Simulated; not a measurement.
# ClH₄NOSn: a spread of methods and bases

How do the results and run time of ClH₄NOSn respond when the settings are drawn wide?

Method: the settings change from run to run; program: unnamed code, Gaussian basis.

1 further run of the same task is left out (for a known fault of the program).

## (1) The geometry

The geometry comes from an earlier relaxation with PBE0-D4 in a triple-zeta def2 set; it is a stationary point, not always the lowest conformer. Sn takes a core potential in def2 sets; no spin-orbit term is included.

SMILES `[NH2][SnH]([OH])[Cl]`, 8 atoms, charge 0, spin multiplicity 1.

Atoms are counted from 1 here; the program's logs count them from 0.

Bond lengths: N1–Sn2 1.997 Å, N1–H5 1.011 Å, N1–H6 1.012 Å, Sn2–O3 1.948 Å, Sn2–Cl4 2.344 Å, Sn2–H7 1.696 Å, O3–H8 0.961 Å. Angles: Sn2–N1–H5 114.9°, Sn2–N1–H6 113.1°, H5–N1–H6 108.6°, N1–Sn2–O3 103.9°, N1–Sn2–Cl4 114.0°, N1–Sn2–H7 112.7°, O3–Sn2–Cl4 104.2°, O3–Sn2–H7 114.1°, Cl4–Sn2–H7 107.8°, Sn2–O3–H8 112.2°.

## (2) r2SCAN/def2-mTZVPP

Options: charge +1, multiplicity 2, a point charge of -1.00 e beside it.

File in.yaml:

```yaml
crystal:
  periodic: [false, false, false]
  atoms:
    - {symbol: N, position_ang: [-0.433720, 1.502189, 0.232881]}
    - {symbol: Sn, position_ang: [0.191719, -0.388128, 0.379758]}
    - {symbol: O, position_ang: [1.485692, -0.564916, -1.065700]}
    - {symbol: Cl, position_ang: [-1.454762, -1.978603, -0.124134]}
    - {symbol: H, position_ang: [-1.180472, 1.754378, 0.866675]}
    - {symbol: H, position_ang: [-0.707142, 1.758012, -0.707333]}
    - {symbol: H, position_ang: [0.814936, -0.753815, 1.913798]}
    - {symbol: H, position_ang: [1.375951, -1.386318, -1.551845]}
basis:
  gaussian: {orbitals: def2-mTZVPP, point_charges: [{charge: -1.00, position_ang: [4.186, -0.759, 0.357]}]}
total_charge: 1
magnetization: {spin_polarized: true, initial_magnetization: 1}
hamiltonian: {xc: {name: r2SCAN}}
output: {forces: true}
```

Launch:

```bash
> dft run in.yaml --threads 4 --pin off --events-out ev --progress --plain --max-ram 10444MiB
```

What it wrote:

```text
Functional definition: r2SCAN
  name "r2SCAN"
  cite "Furness, Kaplan, Ning, Perdew & Sun, J. Phys. Chem. Lett. 11, 8208 (2020) doi:10.1021/acs.jpclett.0c02405"
  cite "Furness, Kaplan, Ning, Perdew & Sun, J. Phys. Chem. Lett. 11, 9248 (2020) doi:10.1021/acs.jpclett.0c03077"
  parent r2scan
  parameter k0 = 0.174
  parameter k1 = 0.065
  parameter a1 = 4.9479
  exchange = r2scan_x(k0 = k0, k1 = k1, a1 = a1)
  correlation = r2scan_c
1176 factors; their error is unknown
mean field evaluation 1: about -21926.3929 eV, gradient 8.1e1 eV
mean field evaluation 2: about -21726.5583 eV, gradient 1.8e2 eV
mean field evaluation 4: about -21941.0480 eV, gradient 4.9e1 eV
mean field evaluation 8: about -21952.7888 eV, gradient 3.7e0 eV
mean field evaluation 16: about -21952.8833 eV, gradient 9.4e-2 eV
mean field evaluation 32: about -21952.3469 eV, gradient 3.7e0 eV
mean field -21952.88336182 eV, -806.7535833481 hartree, gradient 2.3e-5 eV, S^2 0.761799; 6 other end points of the search recorded, 0 dependent functions left out
the calculation of the forces begins
reference -21952.88337262 eV, -806.7535837449 hartree; 29, 28 occupied and 102, 103 virtual orbitals, 1176 factors
Total energy: -21952.88337262 eV, -806.7535837449 hartree
Atom 0 at    -0.433720     1.502189     0.232881 Å, force    -0.349572     0.772673    -0.368915 eV/Å
Atom 1 at     0.191719    -0.388128     0.379758 Å, force     1.256567    -1.943556     1.797218 eV/Å
Atom 2 at     1.485692    -0.564916    -1.065700 Å, force     0.191972     0.813537    -0.605256 eV/Å
Atom 3 at    -1.454762    -1.978603    -0.124134 Å, force    -0.165021     0.240799    -0.150017 eV/Å
Atom 4 at    -1.180472     1.754378     0.866675 Å, force    -0.288295     0.239343     0.236662 eV/Å
Atom 5 at    -0.707142     1.758012    -0.707333 Å, force    -0.071066     0.438993    -0.338419 eV/Å
Atom 6 at     0.814936    -0.753815     1.913798 Å, force    -0.089193     0.150273    -0.137230 eV/Å
Atom 7 at     1.375951    -1.386318    -1.551845 Å, force     0.398143    -0.733431    -0.374845 eV/Å
Dipole moment:     0.454745     0.581490    -0.025274 e Å
```

It took 12 s on 4 threads, shared host.

Largest force 2.930 eV/Å, ⟨S²⟩ 0.762.

## (3) B2PLYP/x2c-TZVPPall

Set apart from the defaults: unrestricted orbitals.

in.yaml: that of step 2 with these lines changed.

```diff
@@ -12,6 +12,5 @@
 basis:
-  gaussian: {orbitals: def2-mTZVPP, point_charges: [{charge: -1.00, position_ang: [4.186, -0.759, 0.357]}]}
-total_charge: 1
-magnetization: {spin_polarized: true, initial_magnetization: 1}
-hamiltonian: {xc: {name: r2SCAN}}
+  gaussian: {orbitals: x2c-TZVPPall}
+magnetization: {spin_polarized: true, initial_magnetization: 0}
+hamiltonian: {xc: {name: B2PLYP}}
 output: {forces: true}
```

Same command.

What it wrote:

```text
Functional definition: B2PLYP
  name "B2PLYP"
  cite "Grimme, J. Chem. Phys. 124, 034108 (2006) doi:10.1063/1.2148954"
  cite "Becke, Phys. Rev. A 38, 3098 (1988) doi:10.1103/PhysRevA.38.3098"
  cite "Lee, Yang & Parr, Phys. Rev. B 37, 785 (1988) doi:10.1103/PhysRevB.37.785"
  parameter a = 0.53
  parameter c = 0.27
  exchange = (1 - a)*b88_x + a*exact_x
  correlation = (1 - c)*lyp_c + c*(mp2_os + mp2_ss)
1532 factors; integrals over basis functions are off by at most 8.4e-4 eV
mean field evaluation 1: about -184205.1728 eV, gradient 4.9e1 eV
mean field evaluation 2: about -184205.2415 eV, gradient 4.9e1 eV
mean field evaluation 4: about -184213.5471 eV, gradient 5.1e0 eV
mean field evaluation 8: about -184213.6538 eV, gradient 6.9e-1 eV
mean field evaluation 16: about -184213.6555 eV, gradient 2.0e-4 eV
mean field -184213.65547969 eV, -6769.7269743782 hartree, gradient 6.2e-6 eV, S^2 0.000000; 0 other end points of the search recorded, 0 dependent functions left out
25 core orbitals not correlated: weight in the atoms' cores, before any rotation towards them, 1.000 or more for the frozen orbitals, at most 0.000 for the correlated occupied ones
reference -184213.65564322 eV, -6769.7269803878 hartree; 18, 18 occupied and 177, 177 virtual orbitals, 1532 factors
second order -32.52122210 eV of doubles, -0.00000000 eV of singles
the calculation of the forces begins
Total energy: -184222.43637319 eV, -6770.0496662623 hartree
Relativity: scalar
Atom 0 at    -0.433720     1.502189     0.232881 Å, force    -0.050257     0.221990    -0.023684 eV/Å
Atom 1 at     0.191719    -0.388128     0.379758 Å, force    -0.028679    -0.133204     0.274665 eV/Å
Atom 2 at     1.485692    -0.564916    -1.065700 Å, force     0.194657     0.005381    -0.193283 eV/Å
Atom 3 at    -1.454762    -1.978603    -0.124134 Å, force    -0.110890    -0.109303    -0.022340 eV/Å
Atom 4 at    -1.180472     1.754378     0.866675 Å, force     0.014366     0.003850    -0.034708 eV/Å
Atom 5 at    -0.707142     1.758012    -0.707333 Å, force    -0.013252    -0.002052     0.045468 eV/Å
Atom 6 at     0.814936    -0.753815     1.913798 Å, force    -0.011304     0.022040    -0.039156 eV/Å
Atom 7 at     1.375951    -1.386318    -1.551845 Å, force     0.005357    -0.008702    -0.006962 eV/Å
Dipole moment:    -0.105459     0.128686     0.165239 e Å
```

Wall time 24 s (4 threads, shared host); peak memory 1.2 GiB.

Largest force 0.307 eV/Å, dipole 1.13 D, ⟨S²⟩ 0.000.

## (4) wB97/def2-TZVPD

Set apart from the defaults: finite nuclei.

in.yaml: that of step 3 with these lines changed.

```diff
@@ -12,5 +12,4 @@
 basis:
-  gaussian: {orbitals: x2c-TZVPPall}
-magnetization: {spin_polarized: true, initial_magnetization: 0}
-hamiltonian: {xc: {name: B2PLYP}}
+  gaussian: {orbitals: def2-TZVPD, nuclear_model: gaussian}
+hamiltonian: {xc: {name: wB97}}
 output: {forces: true}
```

The command is unchanged.

What it wrote:

```text
Functional definition: wB97
  name "wB97"
  cite "Chai & Head-Gordon, J. Chem. Phys. 128, 084106 (2008) doi:10.1063/1.2834918"
  cite "Becke, J. Chem. Phys. 107, 8554 (1997) doi:10.1063/1.475007"
  parameter omega = 0.4/bohr
  parameter cx1 = 1.13116
  parameter cx2 = -2.74915
  parameter cx3 = 12.0900
  parameter cx4 = -5.71642
  parameter css1 = -2.55352
  parameter css2 = 11.8926
  parameter css3 = -26.9452
  parameter css4 = 17.0927
  parameter cos1 = 3.99051
  parameter cos2 = -17.0066
  parameter cos3 = 1.07292
  parameter cos4 = 8.88211
  # The coefficients of nought are those of the uniform gas.
  exchange = spin_sum(e_x_unif_sr(omega)*poly(b97_u_x, 1, cx1, cx2, cx3, cx4)) + exact_x_lr(omega)
  correlation = spin_sum(e_c_pw_same_spin*poly(b97_u_same, 1, css1, css2, css3, css4))
      + integral(e_c_pw_opposite_spin*poly(b97_u_opposite, 1, cos1, cos2, cos3, cos4))
1251 factors; their error is unknown
535 factors; integrals over basis functions are off by at most 4.0e-5 eV
mean field evaluation 1: about -21952.2861 eV, gradient 6.9e1 eV
mean field evaluation 2: about -21949.2950 eV, gradient 8.2e1 eV
mean field evaluation 4: about -21960.7786 eV, gradient 3.4e0 eV
mean field evaluation 8: about -21960.7956 eV, gradient 4.8e-2 eV
mean field evaluation 16: about -21960.7769 eV, gradient 1.7e-4 eV
mean field -21960.77692343 eV, -807.0436663866 hartree, gradient 6.4e-5 eV, S^2 0.000000; 0 other end points of the search recorded, 0 dependent functions left out
the calculation of the forces begins
reference -21960.77690490 eV, -807.0436657057 hartree; 29, 29 occupied and 186, 186 virtual orbitals, 1251 factors
Total energy: -21960.77690490 eV, -807.0436657057 hartree
Atom 0 at    -0.433720     1.502189     0.232881 Å, force    -0.025566    -0.177740    -0.011492 eV/Å
Atom 1 at     0.191719    -0.388128     0.379758 Å, force    -0.087166    -0.033676     0.162155 eV/Å
Atom 2 at     1.485692    -0.564916    -1.065700 Å, force    -0.027254    -0.020653     0.009191 eV/Å
Atom 3 at    -1.454762    -1.978603    -0.124134 Å, force     0.139813     0.150052     0.038807 eV/Å
Atom 4 at    -1.180472     1.754378     0.866675 Å, force     0.001975     0.049410     0.001169 eV/Å
Atom 5 at    -0.707142     1.758012    -0.707333 Å, force     0.001454     0.042376     0.002358 eV/Å
Atom 6 at     0.814936    -0.753815     1.913798 Å, force    -0.056408     0.019397    -0.126299 eV/Å
Atom 7 at     1.375951    -1.386318    -1.551845 Å, force     0.053152    -0.029166    -0.075890 eV/Å
Dipole moment:    -0.101447     0.126301     0.195760 e Å
```

Run time: 6.5 s. Hardware: 4 threads, shared host; peak memory 0.49 GiB.

Largest force 0.209 eV/Å, dipole 1.22 D.

## (5) revPBE/ANO-RCC-VTZP

Options: atoms shaken by 0.08 Å.

File in.yaml:

```yaml
crystal:
  periodic: [false, false, false]
  atoms:
    - {symbol: N, position_ang: [-0.385015, 1.441809, 0.287455]}
    - {symbol: Sn, position_ang: [0.096133, -0.467394, 0.237181]}
    - {symbol: O, position_ang: [1.463346, -0.462033, -1.021789]}
    - {symbol: Cl, position_ang: [-1.528839, -1.967310, -0.042491]}
    - {symbol: H, position_ang: [-1.152050, 1.664347, 0.789711]}
    - {symbol: H, position_ang: [-0.721849, 1.802211, -0.682584]}
    - {symbol: H, position_ang: [0.746262, -0.742662, 1.943652]}
    - {symbol: H, position_ang: [1.272530, -1.428058, -1.401738]}
basis:
  gaussian: {orbitals: ANO-RCC-VTZP}
hamiltonian: {xc: {name: revPBE}}
output: {forces: true}
```

The command is unchanged.

What it wrote:

```text
Functional definition: revPBE
  name "revPBE"
  cite "Zhang & Yang, Phys. Rev. Lett. 80, 890 (1998) doi:10.1103/PhysRevLett.80.890"
  cite "Perdew, Burke & Ernzerhof, Phys. Rev. Lett. 77, 3865 (1996) doi:10.1103/PhysRevLett.77.3865"
  parameter kappa = 1.245
  parameter beta = 0.06672455060314922
  exchange = pbe_x(kappa = kappa, mu = beta*pi^2/3)
  correlation = pbe_c(beta = beta)
1656 factors; their error is unknown
mean field evaluation 1: about -184216.0473 eV, gradient 9.6e1 eV
mean field evaluation 2: about -184090.0188 eV, gradient 2.3e2 eV
mean field evaluation 4: about -184231.2759 eV, gradient 2.7e1 eV
mean field evaluation 8: about -184232.7167 eV, gradient 2.5e-1 eV
mean field evaluation 16: about -184232.6820 eV, gradient 5.5e-3 eV
mean field -184232.68196351 eV, -6770.4261847620 hartree, gradient 4.6e-5 eV, S^2 0.000000; 0 other end points of the search recorded, 0 dependent functions left out
the calculation of the forces begins
reference -184232.68207079 eV, -6770.4261887043 hartree; 43, 43 occupied and 175, 175 virtual orbitals, 1656 factors
Total energy: -184232.68207079 eV, -6770.4261887043 hartree
Relativity: scalar
Atom 0 at    -0.385015     1.441809     0.287455 Å, force     1.600591     1.543134    -4.541651 eV/Å
Atom 1 at     0.096133    -0.467394     0.237181 Å, force    -0.003680     0.949305     5.018200 eV/Å
Atom 2 at     1.463346    -0.462033    -1.021789 Å, force     1.467796    -3.464969    -3.570850 eV/Å
Atom 3 at    -1.528839    -1.967310    -0.042491 Å, force    -1.719058    -1.706087    -0.601537 eV/Å
Atom 4 at    -1.152050     1.664347     0.789711 Å, force    -3.309144     0.824002     2.860844 eV/Å
Atom 5 at    -0.721849     1.802211    -0.682584 Å, force     1.072291    -0.728956     1.543383 eV/Å
Atom 6 at     0.746262    -0.742662     1.943652 Å, force    -0.378602    -0.012116    -1.059496 eV/Å
Atom 7 at     1.272530    -1.428058    -1.401738 Å, force     1.269806     2.595686     0.351108 eV/Å
Dipole moment:    -0.232634    -0.035054    -0.116259 e Å
```

It took 6.5 s on 4 threads, shared host; peak memory 0.48 GiB.

Largest force 5.188 eV/Å, dipole 1.26 D.

(Part 1 of 2 ends here.)
